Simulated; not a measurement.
Working through an equation of state with a fit of CdTe, space group P3_121

Computed with the program's Python interface.

Typed at the interpreter:
```pycon
>>> import dft
>>> import numpy as np
>>> config = {
...     "filling": "fixed",
...     "ecut": 500,
...     "functional": "r2SCAN",
...     "kgrid": (6, 6, 2),
... }
>>> VECTORS = np.array([
...     [4.6240263, 0.0, 0.0],
...     [-2.31201315, 4.00452425, 0.0],
...     [0.0, 0.0, 10.50007221],
... ])
>>> SITES = [
...     ("Cd", [0.50611659, 0.0, 1 / 3]),
...     ("Cd", [0.0, 0.50611659, 2 / 3]),
...     ("Cd", [0.49388341, 0.49388341, 0.0]),
...     ("Te", [0.50264254, 0.0, 5 / 6]),
...     ("Te", [0.0, 0.50264254, 1 / 6]),
...     ("Te", [0.49735746, 0.49735746, 0.5]),
... ]
>>> def on_lattice(cell):
...     crystal = dft.Crystal(lattice=dft.Lattice.of(cell))
...     for symbol, position in SITES:
...         crystal = crystal.atom(symbol, position)
...     return crystal
...
>>> # scale the volume, keep shape and fractions
>>> volumes, energies, pressures = [], [], []
>>> for scale in np.linspace(0.9, 1.1, 9):
...     cell = VECTORS * scale ** (1 / 3)
...     model = (
...         on_lattice(cell).calculation()
...         .occupations(config["filling"])
...         .basis(config["ecut"])
...         .functional(config["functional"])
...         .kpoints(*config["kgrid"])
...         .stress()
...     )
...     r = model.run(threads=1).report
...     volumes.append(abs(np.linalg.det(cell)) / len(SITES))
...     energies.append(r["free_energy_ev"] / len(SITES))
...     pressures.append(np.trace(r["stress_gpa"]) / 3)
...     print(f"V = {volumes[-1]:8.4f} A^3/atom  F = {energies[-1]:.5f} eV/atom  P = {pressures[-1]:8.3f} GPa")
...
V =  29.1645 A^3/atom  F = -7631.94148 eV/atom  P =    4.131 GPa
V =  29.9746 A^3/atom  F = -7631.95809 eV/atom  P =    2.479 GPa
V =  30.7848 A^3/atom  F = -7631.96694 eV/atom  P =    1.053 GPa
V =  31.5949 A^3/atom  F = -7631.96907 eV/atom  P =   -0.179 GPa
V =  32.4050 A^3/atom  F = -7631.96542 eV/atom  P =   -1.242 GPa
V =  33.2151 A^3/atom  F = -7631.95675 eV/atom  P =   -2.161 GPa
V =  34.0253 A^3/atom  F = -7631.94377 eV/atom  P =   -2.954 GPa
V =  34.8354 A^3/atom  F = -7631.92706 eV/atom  P =   -3.637 GPa
V =  35.6455 A^3/atom  F = -7631.90716 eV/atom  P =   -4.224 GPa
>>> # third-order Birch-Murnaghan: a cubic in V^(-2/3)
>>> x = np.array(volumes) ** (-2 / 3)
>>> poly = np.polynomial.Polynomial.fit(x, energies, 3).convert()
>>> roots = poly.deriv().roots()
>>> x0 = min((r.real for r in roots if abs(r.imag) < 1e-9 and poly.deriv(2)(r.real) > 0), key=lambda r: abs(r - x.mean()))
>>> v0 = x0 ** -1.5
>>> b0 = 4 / 9 * poly.deriv(2)(x0) * v0 ** (-7 / 3) * 160.21766
>>> b1 = 4 + 2 / 3 * x0 * poly.deriv(3)(x0) / poly.deriv(2)(x0)
>>> print(f"V0 = {v0:.4f} A^3/atom, B0 = {b0:.1f} GPa, dB/dP = {b1:.2f}")
V0 = 31.4694 A^3/atom, B0 = 45.4 GPa, dB/dP = 4.71
```

A third-order Birch-Murnaghan fit through the 9 points has its minimum at 31.47 Å³ an atom, 2.9 % below the typed cell, with a bulk modulus of 45 GPa and dB/dP = 4.7. From that minimum the energy rises by 27.7 meV an atom on the compressed side and 62.0 meV on the expanded side.

Total energies depend on the potentials; only differences at equal settings carry meaning. Shape and fractional positions are held along the curve, so the bulk modulus is an upper value where they are free to relax. Pressure is positive in compression. This cell is a computed structure, which may not be the phase found in nature. Run time: 4.2 min on 1 thread of Arm Neoverse V1, with other jobs on the host, peak memory 0.93 GiB.
